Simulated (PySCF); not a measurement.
# LiI: from the state search to spectroscopic constants

One job finds the state of LiI, follows it along the bond with each method and fits the curves.

Method: Li def2-TZVPP, I def2-TZVPP with ECP28, scalar-relativistic core potentials; program: PySCF 2.14.0.

## 1. Input

A driver script around PySCF takes these settings:

```
atoms                         : Li, I
charge                        : 0
basis                         : Li def2-TZVPP, I def2-TZVPP with ECP28
Hamiltonian                   : scalar-relativistic core potentials
basis functions               : 69
electrons treated             : 28
masses in u                   : 7.0160, 126.9045
levels                        : PBE0, PBE, r²SCAN, B3LYP, BP86, MN15, M06-2X, LC-ωPBE, HF, MP2, SCS-MP2, CCSD, CCSD(T)
grid                          : 80 radial by 434 angular points
occupations                   : held fixed by the projection of orbital angular momentum
dissociation limit            : Li + I, each in its ground configuration
starting distance in angstrom : 2.595
values of 2S to try           : 0, 2
```

The run is started by

```console
OMP_NUM_THREADS=1 python dia.py task.json out
```

After this run come: PBE0 along the bond; Excited determinants; PBE; r²SCAN (meta-GGA); B3LYP; BP86 (GGA); MN15; M06-2X (hybrid meta-GGA); LC-ωPBE; RHF; Correlated methods on the Hartree–Fock reference.

What does the calculation give? Wanted: for each run, Re; ωe; De; μ.

**Answer**, as computed:

Lowest PBE0 solution found, without spin–orbit coupling: ¹Σ⁺ (singlet), closed shell. The other levels ran on it alone.

```
      level    Re (Å)  ωe (cm⁻¹)  De (eV)  μ (D)
        RHF     2.420        494     2.79  -7.74
    RHF-MP2     2.403        496     3.76    n/a
RHF-SCS-MP2     2.408        494     3.66    n/a
   RHF-CCSD     2.407        495     3.58    n/a
RHF-CCSD(T)     2.408        494     3.65    n/a
        PBE     2.397        492     3.67  -7.02
       BP86     2.408        484     3.71  -7.18
     r²SCAN     2.404        492     3.77  -7.36
      B3LYP     2.395        495     3.66  -7.17
       PBE0     2.390        501     3.67  -7.22
       MN15     2.413        480     3.87  -7.42
     M06-2X     2.389        501     3.65  -7.35
    LC-ωPBE     2.384        509     3.62  -7.41
   measured  2.391924     498.16      n/a    n/a
```

De is counted to Li + I in their ground configurations. A positive dipole means Li(−)I(+).

Measured values: Huber and Herzberg, Constants of Diatomic Molecules, 1979.

Differences from the measured constants:

```
      level  Re (mÅ)  ωe (%)
        RHF      +28    -0.8
    RHF-MP2      +12    -0.3
RHF-SCS-MP2      +16    -0.8
   RHF-CCSD      +15    -0.6
RHF-CCSD(T)      +16    -0.9
        PBE       +5    -1.3
       BP86      +16    -2.9
     r²SCAN      +12    -1.2
      B3LYP       +3    -0.7
       PBE0       -2    +0.5
       MN15      +21    -3.7
     M06-2X       -3    +0.6
    LC-ωPBE       -8    +2.1
```

Judged by the measured constants: best bond length PBE0 (-2 mÅ), worst RHF (+28 mÅ); best wavenumber RHF-MP2 (-0.3 %), worst MN15 (-3.7 %). Of the levels with a De here, RHF gives the least (2.79 eV) and MN15 the most (3.87 eV).

Correlated steps freeze 4 core orbitals. These are scalar-relativistic numbers at best; spin–orbit coupling would shift them, the dissociation energy most.

**Sources of the measured values.**

Huber and Herzberg, Constants of Diatomic Molecules, 1979 reports, for the gas: bond length Re 2.39192 Å; harmonic wavenumber ωe 498.16 cm⁻¹.
